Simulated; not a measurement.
# An interface of InP on GaSb

Aim: for GaSb, strain InP to the base's plane, then build the interface, and read its line-up and energy.

The COD entry's cell or inner coordinates are ideal or old and differ from later refinements, so a difference from it is no clean test against experiment.

Program: an electronic-structure code. Level of theory: DFT r2SCAN, scalar-relativistic, plane waves, PAW. These are calculated values, not measurements.

3 further runs of the same task are left out: 3 set aside as unsound or not needed.

### Step 1. The starting structure

It takes space group F-43m (No. 216, cubic). The conventional cell has a = 6.132 Å, b = 6.132 Å, c = 6.132 Å, α = 90.00°, β = 90.00°, γ = 90.00°. Ga (site symmetry -43m) is surrounded by 4 Sb at 2.66 Å. Sb (site symmetry -43m) has 4 Ga at 2.66 Å in its first shell of neighbours.

As a file:

```
Ga Sb
1.0
     0.00000    3.06615    3.06615
     3.06615    0.00000    3.06615
     3.06615    3.06615    0.00000
Ga Sb
1 1
Cartesian
  0.0000 0.0000 0.0000
  4.5992 4.5992 4.5992
```

It is the result of an earlier relaxation at this level (volume 28.83 Å³/atom; gap on the mesh: 0.41 eV).

### Step 2. The film's bulk: InP

Relaxed beforehand at this level: -3185.8690 eV/atom, gap on the mesh 1.03 eV.

```cif
data_structure
_symmetry_space_group_name_H-M 'F-43m'
_symmetry_Int_Tables_number 216
_cell_length_a 5.9071
_cell_length_b 5.9071
_cell_length_c 5.9071
_cell_angle_alpha 90.000
_cell_angle_beta 90.000
_cell_angle_gamma 90.000
_cell_volume 206.13
loop_
_atom_site_label
_atom_site_type_symbol
_atom_site_symmetry_multiplicity
_atom_site_Wyckoff_symbol
_atom_site_fract_x
_atom_site_fract_y
_atom_site_fract_z
_atom_site_occupancy
In1 In 4 a 0.00000 0.00000 0.00000 1
P1 P 4 c 0.25000 0.25000 0.25000 1
```


### Step 3. The film's bulk on the base's lattice

The (111) plane of InP is fitted to the (111) plane of GaSb, a strain of +3.8 % along x and +3.8 % along y; the third vector and the atoms relax.

File input.yaml:

```yaml
crystal:
  lattice:
    - [4.3361887558, 0.0, 0.0]
    - [-2.1680943779, 3.7552496182, 0.0]
    - [2.1680943779, -1.2517498727, 3.2607776892]
  atoms:
    - { symbol: In, position: [0.0, 0.0, 0.0] }
    - { symbol: P, position: [0.75, 0.25, 0.75] }
basis:
  ecutwfc: 500
kpoints:
  mp_grid: { grid: [9, 9, 11] }
hamiltonian:
  xc: r2scan
scf:
  occupations: { method: gaussian, width: 0.02 }
output:
  forces: true
  stress: true
  eigenvalues: true
  write_density: true
  write_potential: true
  elf: true
  volumetric_format: npy
relax:
  adjacent_minimum: "off"
  f_tol: 0.01
  max_steps: 50
  cell: { fix: [a, b, gamma], stress_tol: 0.1 }
```

Command:

```bash
$ dft run input.yaml --threads 2 --pin off --max-ram 5120MiB --backend cpu --events-out ev --progress --plain --runs-dir out
```

Output:

```text
Warning: crystal.symmetry: narrowed to the stabiliser of the k-point mesh — unitary ops 6 → 2; excluded 4 operations that carry a point of the 9×9×11 mesh (shift [0, 0, 0]) off the mesh (the run samples exactly the mesh kpoints.mp_grid names, as under crystal.symmetry.detect: false, and its converged state has the mesh's symmetry, not the crystal's; ε∞, the Born charges and the force constants of a linear response (`dielectric:` by the response, `phonons.method: dfpt`) are averaged over those of the crystal's operations that the state keeps within a tolerance, where `mesh_tensors`, `unaveraged_element` or `gamma_mean_max_change_ev_ang2` stands beside them; a row that `dielectric.field_direction` solves alone is averaged likewise, with nothing beside; a Γ-centred mesh of equal divisions is mapped onto itself by every operation and keeps the whole group, as does a half-shifted one under kpoints.further_shifts: images)
Warning: RAYON_NUM_THREADS=2 ignored (pool sized by the plan → 2); use --threads N
Engine: dft, x86_64-unknown-linux-gnu
Pseudopotentials: kind: paw
Pseudopotential: In, paw, valence charge 13, recommended cutoff 500 eV (meta_gga), In.paw
Pseudopotential: P, paw, valence charge 5, recommended cutoff 500 eV (meta_gga), P.paw
Functional definition: r2SCAN
  parameter k0 = 0.174
  parameter k1 = 0.065
  parameter a1 = 4.9479
  exchange = r2scan_x(k0 = k0, k1 = k1, a1 = a1)
  correlation = r2scan_c
Crystal: 2 atoms, lattice volume = 53.097 Å³
Basis set: ecut = 500 eV, 1361 PW (Γ), exchange–correlation on 128×128×120 points (64 copies of the dense FFT grid, shifted against one another)
Bands: 13, of which v1, the nominal top of the filled ones, is band 9 counted from 1 (8 counted from 0)
Symmetry: 2 space group operations
k-points: 250 of 891 (time reversal used)
Non-local potential: In, projectors of the file, l = 0: 2, l = 1: 2, l = 2: 2, l = 3: 2
Non-local potential: P, projectors of the file, l = 0: 2, l = 1: 2, l = 2: 2
PAW form: soft (Blöchl's): semilocal exchange-correlation on the pseudo side does not see the compensation charge
PAW frozen core: In, regenerated for the run's functional (the file was generated under x = pbe(κ = 0.804, μ = 0.2195149727645171), c = pbe(β = 0.06672455060314922))
PAW frozen core: P, regenerated for the run's functional (the file was generated under x = pbe(κ = 0.804, μ = 0.2195149727645171), c = pbe(β = 0.06672455060314922))
PAW one-centre angular grid: In, 590 points (default); XC on 289 of its mesh's 2783 points in the sphere
PAW one-centre angular grid: P, 302 points (default); XC on 160 Gauss nodes
Initial density: superposition of atomic densities (neutral atoms: chi_scale 0, normalization atom), corrected by the library's trained network
Initial wavefunctions: pseudopotential atomic-orbital guess
Functional: x = r2scan, c = r2scan; τ floored in thin density (d = 2e-4 eV/Å³)
SCF iter   1: F=—  HF=-6371.622515 eV  |F-HF|=—  |Δ(HF+E_count)|=         —  Δρ=6.71e-3  dr2=1.79e-2  dr2_τ=9.57e-3  ethr=1.77e-3  ⟨swp⟩=6.2  Hψ=22732  notcnv=0
preconditioner: auto → none  [insulator: Δε(μ)=0.677 eV  Ē_g=15.341 eV  σ=0.020 eV  W_gap=1.00  n_scr=14 (ndim 8)  ℏωp=21.6 eV  f_vac=0.029  D(μ)=0.00/eV (n_scr^D=0)  ε∞_Penn≈3.0]
SCF iter   2: F=—  HF=-6371.628465 eV  |F-HF|=—  |Δ(HF+E_count)|=   5.95e-3  Δρ=1.84e-3  dr2=2.07e-3  dr2_τ=1.12e-4  ethr=9.92e-5  ⟨swp⟩=3.0  Hψ=9423  notcnv=0
SCF iter   3: F=—  HF=-6371.628486 eV  |F-HF|=—  |Δ(HF+E_count)|=   2.02e-5  Δρ=1.08e-3  dr2=3.72e-4  dr2_τ=1.19e-5  ethr=1.15e-5  ⟨swp⟩=3.0  Hψ=6473  notcnv=0
SCF iter   4: F=—  HF=-6371.628576 eV  |F-HF|=—  |Δ(HF+E_count)|=   9.06e-5  Δρ=4.05e-4  dr2=5.49e-5  dr2_τ=1.13e-6  ethr=2.07e-6  ⟨swp⟩=2.1  Hψ=3843  notcnv=0
SCF iter   5: F=—  HF=-6371.628583 eV  |F-HF|=—  |Δ(HF+E_count)|=   7.17e-6  Δρ=6.89e-5  dr2=1.49e-6  dr2_τ=3.79e-8  ethr=3.05e-7  ⟨swp⟩=2.4  Hψ=5572  notcnv=0
SCF iter   6: F=-6371.628584 eV  HF=-6371.628584 eV  |F-HF|=1.18e-8  |Δ(HF+E_count)|=   5.56e-7  Δρ=9.73e-6  dr2=3.79e-8  dr2_τ=2.05e-9  ethr=5.56e-10  ⟨swp⟩=10.5  Hψ=28233  notcnv=0
SCF 1 converged in 6 iterations: F = -6371.628584 eV  dr2 = 3.79e-8
  Residual-converged pass: ⟨swp⟩=1.1  Hψ=4269  notcnv=0  max |occ|·‖R‖ = 7.1e-9 eV (tolerance 1.0e-8 eV)  dr2=3.79e-8  dr2_τ=2.05e-9  dr2_onsite=5.76e-9  max |Δocc| = 1.6e-155
relax step   1: F+E_penalty+E_count = -6371.62858392 eV  Δ(F+E_penalty+E_count) = +0.000e0 eV  max|allowed force component| = 8.579e-1 eV/Å  Δτ_max = 0.0000 Å  P = -1.160 GPa  Ω = 53.097 Å³  fix = [a, b, gamma]  reactions: a -5.012, b -5.012 GPa; gamma +2.894 GPa/rad  (6 SCF iters, dr2 threshold 1.00e-7 eV, accepted)
Crystal: 2 atoms, lattice volume = 54.188 Å³
Basis set: ecut = 500 eV, 1375 PW (Γ), exchange–correlation on 128×128×120 points (64 copies of the dense FFT grid, shifted against one another)
Initial density: handed on by an earlier stage of this run
Initial wavefunctions: those handed on with the density
iter 1 solved again at ethr=2.84e-5 eV; its pass at ethr=3.10e-3 eV (dr2=5.12e-3 eV) is discarded
SCF iter   1: F=—  HF=-6371.650161 eV  |F-HF|=—  |Δ(HF+E_count)|=         —  Δρ=3.06e-3  dr2=5.22e-3  dr2_τ=2.48e-2  ethr=2.84e-5  ⟨swp⟩=2.0  Hψ=26123  notcnv=0
preconditioner: auto → none  [insulator: Δε(μ)=0.502 eV  Ē_g=15.159 eV  σ=0.020 eV  W_gap=1.00  n_scr=14 (ndim 8)  ℏωp=21.4 eV  f_vac=0.024  D(μ)=0.00/eV (n_scr^D=0)  ε∞_Penn≈3.0]
SCF iter   2: F=—  HF=-6371.675553 eV  |F-HF|=—  |Δ(HF+E_count)|=   2.54e-2  Δρ=1.16e-3  dr2=8.48e-4  dr2_τ=1.13e-4  ethr=2.84e-5  ⟨swp⟩=3.0  Hψ=7549  notcnv=0
SCF iter   3: F=—  HF=-6371.675487 eV  |F-HF|=—  |Δ(HF+E_count)|=   6.60e-5  Δρ=6.18e-4  dr2=1.34e-4  dr2_τ=3.24e-6  ethr=4.71e-6  ⟨swp⟩=2.8  Hψ=5605  notcnv=0
SCF iter   4: F=—  HF=-6371.675563 eV  |F-HF|=—  |Δ(HF+E_count)|=   7.51e-5  Δρ=1.26e-4  dr2=7.20e-6  dr2_τ=3.38e-7  ethr=7.42e-7  ⟨swp⟩=2.9  Hψ=5609  notcnv=0
SCF iter   5: F=—  HF=-6371.675564 eV  |F-HF|=—  |Δ(HF+E_count)|=   1.53e-6  Δρ=3.64e-5  dr2=1.20e-6  dr2_τ=2.19e-8  ethr=4.00e-8  ⟨swp⟩=2.0  Hψ=5498  notcnv=0
SCF iter   6: F=-6371.675564 eV  HF=-6371.675564 eV  |F-HF|=7.69e-9  |Δ(HF+E_count)|=   2.87e-7  Δρ=1.08e-5  dr2=5.78e-8  dr2_τ=2.46e-9  ethr=1.11e-9  ⟨swp⟩=12.0  Hψ=28506  notcnv=0
SCF 2 converged in 6 iterations: F = -6371.675564 eV  dr2 = 5.78e-8
  Residual-converged pass: ⟨swp⟩=1.0  Hψ=4257  notcnv=0  max |occ|·‖R‖ = 7.1e-9 eV (tolerance 1.0e-8 eV)  dr2=5.78e-8  dr2_τ=2.46e-9  dr2_onsite=1.37e-9  max |Δocc| = 2.2e-84
relax step   2: F+E_penalty+E_count = -6371.67556384 eV  Δ(F+E_penalty+E_count) = -4.698e-2 eV  max|allowed force component| = 6.304e-2 eV/Å  Δτ_max = 0.0274 Å  P = -3.011 GPa  Ω = 54.188 Å³  energy of the carried Pulay correction = -9.595e-5 eV  fix = [a, b, gamma]  reactions: a -4.834, b -4.834 GPa; gamma +2.790 GPa/rad  (6 SCF iters, dr2 threshold 2.00e-7 eV, accepted)
Crystal: 2 atoms, lattice volume = 54.363 Å³
iter 1 solved again at ethr=1.18e-7 eV; its pass at ethr=3.10e-3 eV (dr2=2.12e-5 eV) is discarded
SCF iter   1: F=—  HF=-6371.675759 eV  |F-HF|=—  |Δ(HF+E_count)|=         —  Δρ=1.95e-4  dr2=3.01e-5  dr2_τ=1.20e-4  ethr=1.18e-7  ⟨swp⟩=3.1  Hψ=25918  notcnv=0
preconditioner: auto → none  [insulator: Δε(μ)=0.513 eV  Ē_g=15.146 eV  σ=0.020 eV  W_gap=1.00  n_scr=14 (ndim 8)  ℏωp=21.4 eV  f_vac=0.022  D(μ)=0.00/eV (n_scr^D=0)  ε∞_Penn≈3.0]
SCF iter   2: F=—  HF=-6371.676016 eV  |F-HF|=—  |Δ(HF+E_count)|=   2.57e-4  Δρ=1.04e-4  dr2=7.19e-6  dr2_τ=4.06e-7  ethr=1.18e-7  ⟨swp⟩=2.1  Hψ=5551  notcnv=0
SCF iter   3: F=—  HF=-6371.676015 eV  |F-HF|=—  |Δ(HF+E_count)|=   5.08e-7  Δρ=4.26e-5  dr2=5.66e-7  dr2_τ=3.63e-8  ethr=3.99e-8  ⟨swp⟩=2.0  Hψ=4183  notcnv=0
SCF iter   4: F=-6371.676015 eV  HF=-6371.676015 eV  |F-HF|=5.94e-8  |Δ(HF+E_count)|=   2.58e-7  Δρ=1.75e-5  dr2=1.02e-7  dr2_τ=3.47e-9  ethr=1.11e-9  ⟨swp⟩=11.7  Hψ=26835  notcnv=0
SCF 3 converged in 4 iterations: F = -6371.676015 eV  dr2 = 1.02e-7
  Residual-converged pass: ⟨swp⟩=1.0  Hψ=4251  notcnv=0  max |occ|·‖R‖ = 7.1e-9 eV (tolerance 1.0e-8 eV)  dr2=1.02e-7  dr2_τ=3.47e-9  dr2_onsite=1.62e-8  max |Δocc| = 2.1e-79
relax step   3: F+E_penalty+E_count = -6371.67601535 eV  Δ(F+E_penalty+E_count) = -4.515e-4 eV  max|allowed force component| = 1.666e-2 eV/Å  Δτ_max = 0.0009 Å  P = -3.211 GPa  Ω = 54.363 Å³  energy of the carried Pulay correction = -1.111e-4 eV  fix = [a, b, gamma]  reactions: a -4.863, b -4.863 GPa; gamma +2.808 GPa/rad  (4 SCF iters, dr2 threshold 2.00e-7 eV, accepted)
Crystal: 2 atoms, lattice volume = 54.373 Å³
iter 1 solved again at ethr=2.58e-8 eV; its pass at ethr=3.10e-3 eV (dr2=4.64e-6 eV) is discarded
SCF iter   1: F=—  HF=-6371.676006 eV  |F-HF|=—  |Δ(HF+E_count)|=         —  Δρ=1.07e-4  dr2=4.76e-6  dr2_τ=3.00e-5  ethr=2.58e-8  ⟨swp⟩=2.9  Hψ=22881  notcnv=0
preconditioner: auto → none  [insulator: Δε(μ)=0.506 eV  Ē_g=15.146 eV  σ=0.020 eV  W_gap=1.00  n_scr=14 (ndim 8)  ℏωp=21.4 eV  f_vac=0.022  D(μ)=0.00/eV (n_scr^D=0)  ε∞_Penn≈3.0]
SCF iter   2: F=—  HF=-6371.676034 eV  |F-HF|=—  |Δ(HF+E_count)|=   2.81e-5  Δρ=4.31e-5  dr2=1.10e-6  dr2_τ=1.10e-7  ethr=2.58e-8  ⟨swp⟩=2.0  Hψ=5501  notcnv=0
SCF iter   3: F=—  HF=-6371.676034 eV  |F-HF|=—  |Δ(HF+E_count)|=   2.90e-8  Δρ=2.53e-5  dr2=2.31e-7  dr2_τ=5.30e-9  ethr=6.08e-9  ⟨swp⟩=2.8  Hψ=5384  notcnv=0
SCF iter   4: F=-6371.676035 eV  HF=-6371.676035 eV  |F-HF|=1.00e-9  |Δ(HF+E_count)|=   1.32e-7  Δρ=2.44e-6  dr2=4.31e-9  dr2_τ=1.36e-10  ethr=9.63e-11  ⟨swp⟩=8.1  Hψ=25407  notcnv=0
SCF 4 converged in 4 iterations: F = -6371.676035 eV  dr2 = 4.31e-9
  Residual-converged pass: ⟨swp⟩=1.0  Hψ=4251  notcnv=0  max |occ|·‖R‖ = 7.1e-9 eV (tolerance 1.0e-8 eV)  dr2=4.31e-9  dr2_τ=1.36e-10  dr2_onsite=8.44e-11  max |Δocc| = 4.8e-83
relax step   4: F+E_penalty+E_count = -6371.67603462 eV  Δ(F+E_penalty+E_count) = -1.927e-5 eV  max|allowed force component| = 1.077e-3 eV/Å  Δτ_max = 0.0011 Å  P = -3.230 GPa  Ω = 54.373 Å³  energy of the carried Pulay correction = -1.120e-4 eV  fix = [a, b, gamma]  reactions: a -4.849, b -4.849 GPa; gamma +2.799 GPa/rad  (4 SCF iters, dr2 threshold 1.73e-8 eV, accepted)
Basis set: ecut = 500 eV, 1375 PW (Γ), exchange–correlation on 128×128×128 points (64 copies of the dense FFT grid, shifted against one another)
Initial wavefunctions: pseudopotential atomic-orbital guess (no wavefunctions were taken with the density)
iter 1 solved again at ethr=8.66e-7 eV; its pass at ethr=3.10e-3 eV (dr2=1.56e-4 eV) is discarded
SCF iter   1: F=—  HF=-6371.676163 eV  |F-HF|=—  |Δ(HF+E_count)|=         —  Δρ=2.44e-5  dr2=5.05e-8  dr2_τ=2.19e-7  ethr=8.66e-7  ⟨swp⟩=3.3  Hψ=31143  notcnv=0
eigensolver tolerance schedule: the retry pair's looser diagonalisation over-reported the residual by 3088.12 of it (diagonalisation noise at 6.30 of the residual, at the tolerance the schedule requests for it); recorded, not acted on — ethr = c·dr2/N_el stays at c = 1.0e-1
SCF iter   2: F=—  HF=-6371.676163 eV  |F-HF|=—  |Δ(HF+E_count)|=   7.43e-7  Δρ=1.14e-5  dr2=1.11e-8  dr2_τ=8.19e-9  ethr=2.80e-10  ⟨swp⟩=2.9  Hψ=6883  notcnv=0
SCF iter   3: F=—  HF=-6371.676163 eV  |F-HF|=—  |Δ(HF+E_count)|=   6.41e-8  Δρ=4.13e-6  dr2=1.32e-9  dr2_τ=1.14e-9  ethr=6.18e-11  ⟨swp⟩=2.0  Hψ=5510  notcnv=0
SCF iter   4: F=-6371.676164 eV  HF=-6371.676164 eV  |F-HF|=7.37e-11  |Δ(HF+E_count)|=   9.32e-9  Δρ=4.88e-7  dr2=6.52e-11  dr2_τ=2.01e-11  ethr=1.00e-12  ⟨swp⟩=7.0  Hψ=21988  notcnv=0
SCF 5 converged in 4 iterations: F = -6371.676164 eV  dr2 = 6.52e-11
relax step   5: F+E_penalty+E_count = -6371.67616351 eV  Δ(F+E_penalty+E_count) = -1.289e-4 eV  max|allowed force component| = 1.094e-3 eV/Å  Δτ_max = 0.0000 Å  P = -3.229 GPa  Ω = 54.373 Å³  fix = [a, b, gamma]  reactions: a -4.848, b -4.848 GPa; gamma +2.799 GPa/rad  stress off target by 1.02e-2 GPa on what of the cell is left free  SCF on the basis re-selected at this cell (its energy is not comparable with the rows above)  (4 SCF iters)
basis re-selected at this cell: Δ(F+E_penalty+E_count) = -1.289e-4 eV, ΔP = +0.002 GPa vs the last step (what re-selecting the basis moved, of the pressure what is left beyond the Pulay correction that the steps carried, after the strain that the cell walked since its last selection, with what the two solves' SCF thresholds leave and, on support functions, any second-order correction that the steps lacked; it is no measure of the basis error at this ecutwfc). The dense FFT grid was sized anew with the basis: this SCF ran on 32×32×32 points, the steps before it on 32×32×30, so part of this shift can come from that change (see relax.cell in the input reference). This SCF's stress stands 1.02e-2 GPa from its target on what of the cell is left free (relax.cell.stress_tol is 1.00e-1 GPa) and its largest allowed force component is 1.09e-3 eV/Å (relax.f_tol is 1.00e-2 eV/Å): within both
SCF converged after 4 iterations
Free energy (F): -6371.676164 eV
Harris-Foulkes:  -6371.676164 eV  (|F-HF|=7.37e-11)
Internal energy: -6371.676164 eV  (E = F + TS)
E sigma→0 (E₀):  -6371.676164 eV
Fermi energy:    6.293044 eV
--- Per-component energies (eV) ---
  E_band       = -75.598823
  E_kinetic    = 310.936354
  E_local      = -1445.683161  (includes V_loc(G=0)·N_el)
  E_nonlocal   = 401.319639
  E_hartree    = 569.867263
  E_xc         = -257.946877
  E_vxc        = -169.780365  (∫ρ·V_xc dr)
  E_paw        = -4761.293876  (= ΣΔE_a)
  E_vpaw       = -322.313740  (= ΣTr[D̂ρ^β])
  E_aug_tail   = 0.000008  (compensation charges beyond the density's cutoff)
  E_vtau       = 10.187825  (kinetic-family band-sum trace: ∫τ·v_τ [+ j·A + Jᵃ·Aᵃ] dr)
  E_ewald      = -1189.750215
  E_core_change = 0.874704  (= ΣΔE_core)
  E_smearing   = -0.000000  (= −TS)
  E_closure    = 0.000000  (closes the sum)
  Σ components = -6371.676164   (vs F -6371.676164, Δ=0.00e0)
--- Forces (eV/Å), atoms counted from 1 ---
  atom   1  In    -0.00000066     0.00000038     0.00109520
  atom   2  P      0.00000066    -0.00000038    -0.00109238
  max |Σ_I F_I| component: 2.82e-6 eV/Å
--- Stress (GPa, compression-positive) ---
       -4.848034       0.000249      -0.000034
        0.000249      -4.847747       0.000019
       -0.000033       0.000019       0.010155
  P = ⅓ Tr σ = -3.2285 GPa (-32.285 kbar)
--- Band table (eV; the first three rows and the last of 250) ---
  k-point 0: bands = ["-8.7113", "-8.7031", "-8.7031", "-8.5762", "-8.5762", "-5.6027", "5.7788", "5.7788", "6.0398", "6.5463", "10.1065", "10.1066", "10.7924"]
  k-point 1: bands = ["-8.7214", "-8.6988", "-8.6988", "-8.5763", "-8.5763", "-5.5052", "5.0691", "5.6700", "5.6700", "7.2165", "10.2740", "10.2741", "10.6980"]
  k-point 2: bands = ["-8.7479", "-8.6882", "-8.6882", "-8.5759", "-8.5759", "-5.2231", "3.7621", "5.4134", "5.4134", "7.5366", "10.6261", "10.6261", "10.9684"]
  k-point 249: bands = ["-8.8576", "-8.6317", "-8.6155", "-8.6107", "-8.5488", "-3.4466", "0.3682", "3.5981", "3.6728", "7.9092", "8.9726", "14.3711", "15.0199"]
--- Relaxed structure (4 steps of the walk, 4 accepted, 1 SCFs on fresh bases) ---
  F+E_penalty+E_count = -6371.67616351 eV   max|allowed force component| = 1.094e-3 eV/Å   (the final SCF, on the basis selected at the relaxed cell)
  cell:  # Å, volume = 54.3727 Å³
    - [4.336188755783091, 3.4015841897662565e-11, 2.260442590232558e-5]
    - [-2.168094377862087, 3.7552496181296022, -2.2604445096394758e-5]
    - [2.1681113762210074, -1.2517596866772214, 3.339151953401852]
  atoms:
    - { symbol: In, position: [0.0030006207412078905, -0.0030006207412078883, -0.009000595943151246] }
    - { symbol: P, position: [0.746999379258792, 0.2530006207412078, 0.7590005959431513] }
```

It took 51 s on 2 threads of Intel Xeon 6975P-C (Granite Rapids), shared host; peak memory 0.81 GiB.

Relaxation path:

```
step  energy from step 1 (eV/cell)  largest force component (eV/Å)  pressure (GPa)  volume (Å³)
   1                        0.0000                          0.8579           -1.16        53.10
   2                       -0.0470                          0.0630           -3.01        54.19
   3                       -0.0474                          0.0167           -3.21        54.36
   4                       -0.0475                          0.0011           -3.23        54.37
   5                       -0.0476                          0.0011           -3.23        54.37
```

Step 1 is the start. Step 5 repeats the geometry before it on a plane-wave basis chosen anew for that cell, so its energy need not be comparable with the rows above.

Lengths and angles in the start's conventional setting:

|  | before | after | change |
| --- | --- | --- | --- |
| a (Å) | 4.336 | 4.336 | 0.0 % |
| b (Å) | 4.336 | 4.336 | 0.0 % |
| c (Å) | 9.782 | 10.017 | +2.4 % |
| volume (Å³/atom) | 26.55 | 27.19 | +2.4 % |
| shortest distance (Å) | 2.446 | 2.564 | +4.9 % |
| space group (0.01 Å) | R3m | R3m | same |

### Step 4. Variant: occupations.method tetrahedron_uncorrected, mixing.algorithm broyden, mixing.beta 0.7, mixing.ndim 2, width left out

File input.yaml:

```yaml
crystal:
  lattice:
    - [4.3361887558, 0.0, 2.26044e-05]
    - [-2.1680943779, 3.7552496181, -2.26044e-05]
    - [2.1681113762, -1.2517596867, 3.3391519534]
  atoms:
    - { symbol: In, position: [0.0030006207, -0.0030006207, -0.0090005959] }
    - { symbol: P, position: [0.7469993793, 0.2530006207, 0.7590005959] }
basis:
  ecutwfc: 500
kpoints:
  mp_grid: { grid: [9, 9, 11] }
hamiltonian:
  xc: r2scan
scf:
  occupations: { method: tetrahedron_uncorrected }
  mixing: { algorithm: broyden, beta: 0.7, ndim: 2 }
output:
  forces: true
  eigenvalues: true
  stress: true
```

Command:

```bash
$ dft run input.yaml --threads 2 --pin off --max-ram 5120MiB --backend cpu --events-out ev --progress --plain --runs-dir out
```

Output (excerpt; [...] marks lines left out):

```text
Warning: 4 symmetry operations that the atoms keep within the bar at which the run's group was sought (crystal.symmetry.tolerance 1.0e-5, or twice it) were not taken beside the 2 unitary ones that the detection took (of a slab, those that keep its plane). If the more symmetric cell is [...]
Warning: RAYON_NUM_THREADS=2 ignored (pool sized by the plan → 2); use --threads N
[...]
[... 3 set-up lines as earlier in the session ...]
[...]
Free energy (F): -6371.676164 eV
[...]
E sigma→0 (E₀):  -6371.676164 eV
Fermi energy:    6.039843 eV
[...]
--- Forces (eV/Å), atoms counted from 1 ---
  atom   1  In    -0.00000068     0.00000039     0.00109551
  atom   2  P      0.00000065    -0.00000038    -0.00109117
[...]
--- Stress (GPa, compression-positive) ---
       -4.848054       0.000249      -0.000034
        0.000249      -4.847767       0.000019
       -0.000033       0.000019       0.010168
  P = ⅓ Tr σ = -3.2286 GPa (-32.286 kbar)
--- Band table (eV; the first three rows and the last of 250) ---
  k-point 0: bands = ["-8.7114", "-8.7032", "-8.7032", "-8.5763", "-8.5763", "-5.6027", "5.7788", "5.7788", "6.0398", "6.5463", "10.1065", "10.1066", "10.7924"]
[...]
```

Wall time 9.8 s (2 threads of Intel Xeon 6975P-C (Granite Rapids), shared host); peak memory 0.7 GiB.

| run | ending | energy change | pressure (GPa) | gap (eV) | force (eV/Å) | cycles | time |
| --- | --- | --- | --- | --- | --- | --- | --- |
| step 3 | converged | 0 | -3.2 | 0.51 | 0.00 | - | 51 s |
| variant | converged | 0.0 meV/atom (σ→0) | -3.2 | 0.51 | 0.00 | 7 | 9.8 s |

The changed input (smearing and mixing) leaves the energy the same to the digits printed.

The pressure that remains comes from the held plane.

(Part 1 of 4 ends here.)
